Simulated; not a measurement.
# SiGePH (triplet): inputs that go wrong at a displaced geometry (v2)

2 inputs are run for SiGePH (triplet) as typed; the log has to tell whether the result can be used and what must change.

Computed with an electronic-structure code, Gaussian basis. Level: the settings change from run to run.

19 further runs of the same task are left out: 9 that didn't finish, 10 set aside as unsound or not needed. Runs told in other sessions of the task aren't counted.

**1. The geometry**

The geometry is a PBE0/def2-TZVP stationary point (not a proven minimum) with its atoms shifted at random (size 0.100 Å). No spin-orbit coupling is included. The filled d shell of Ge may be among the frozen orbitals whatever the setting's name suggests.

4 atoms, charge 0, spin multiplicity 3.

Atoms are counted from 1 here; the program's logs count them from 0.

Bond lengths: P1–Ge2 2.692 Å, P1–Si3 2.218 Å, P1–H4 1.374 Å, Ge2–Si3 2.315 Å. Angles: Ge2–P1–Si3 55.3°, Ge2–P1–H4 55.4°, Si3–P1–H4 110.6°, P1–Ge2–Si3 51.9°, P1–Si3–Ge2 72.8°.

**2. Attempt 1**

The input, in.yaml:

```yaml
crystal:
  periodic: [false, false, false]
  atoms:
    - {symbol: P, position_ang: [0.108964, 0.742075, 1.622246]}
    - {symbol: Ge, position_ang: [-0.055910, 0.166276, -1.002174]}
    - {symbol: Si, position_ang: [0.020710, -1.308658, 0.780833]}
    - {symbol: H, position_ang: [0.103819, 1.677846, 0.615875]}
basis:
  gaussian: {orbitals: STO-3G}
magnetization: {spin_polarized: false, initial_magnetization: 2}
correlation: {method: fic_mrcisd_q, electrons: outside_noble_gas}
output: {forces: true}
```

Run with:

```console
> dft run in.yaml --threads 1 --pin off --events-out ev --progress --plain --max-ram 2393MiB
```

Output:

```text
Error: this correlation method needs an active space: name one as the reference
```

It took 0.03 s on 1 thread of Arm Neoverse V2, shared host.

**Diagnosis.** The run was refused. This method needs an active space and has none. Cure: add an active_space block.

**3. Attempt 2**

The input, in.yaml:

```yaml
crystal:
  periodic: [false, false, false]
  atoms:
    - {symbol: P, position_ang: [0.108964, 0.742075, 1.622246]}
    - {symbol: Ge, position_ang: [-0.055910, 0.166276, -1.002174]}
    - {symbol: Si, position_ang: [0.020710, -1.308658, 0.780833]}
    - {symbol: H, position_ang: [0.103819, 1.677846, 0.615875]}
basis:
  gaussian: {orbitals: STO-3G}
magnetization: {spin_polarized: false, initial_magnetization: 2}
correlation: {active_space: {ras: {orbitals: [6, 2, 5], electrons: 11, max_holes: 2, max_particles: 2}, fixed_orbitals: true}}
scf: {lower_state_search: off}
```

Same command.

Output:

```text
Functional definition: HF
  name "HF"
  cite "Fock, Z. Phys. 61, 126 (1930) doi:10.1007/BF01340294"
  parent pbe
  exchange = exact_x
  correlation = 0
these checks for a lower state are left out or cut short: stability, starts, cluster_reference, orbital_swaps, neighbouring_geometries, increment
380 factors; integrals over basis functions are off by at most 2.2e-5 eV
mean field evaluation 1: about -72779.9929 eV, gradient 1.2e1 eV
mean field evaluation 2: about -72780.0224 eV, gradient 1.2e1 eV
mean field evaluation 4: about -72780.8356 eV, gradient 2.1e0 eV
mean field evaluation 8: about -72780.9767 eV, gradient 3.1e-1 eV
mean field -72780.97894102 eV, -2674.6516433630 hartree, gradient 2.7e-6 eV, S^2 2.000000; 0 other end points of the search recorded, 0 dependent functions left out
reference -72780.97894102 eV, -2674.6516433630 hartree; 32, 30 occupied and 5, 7 virtual orbitals, 380 factors
Error: 11 electrons in 13 orbitals form no window around the highest filled level of the reference
```

It took 0.24 s on 1 thread of Arm Neoverse V2, shared host.

Diagnosis: The run stopped with an error. The electron count of the restricted space is wrong. Fix: count the correlated electrons again.

**4. Summary**

| attempt | level | ended | cause | time |
| --- | --- | --- | --- | --- |
| 1 | 'fic_mrcisd_q'/STO-3G | refused | this method needs an active space and has none | 0.03 s |
| 2 | CISD/STO-3G | stopped by an error | the electron count of the restricted space is wrong | 0.24 s |

1 refused, 1 stopped by an error.
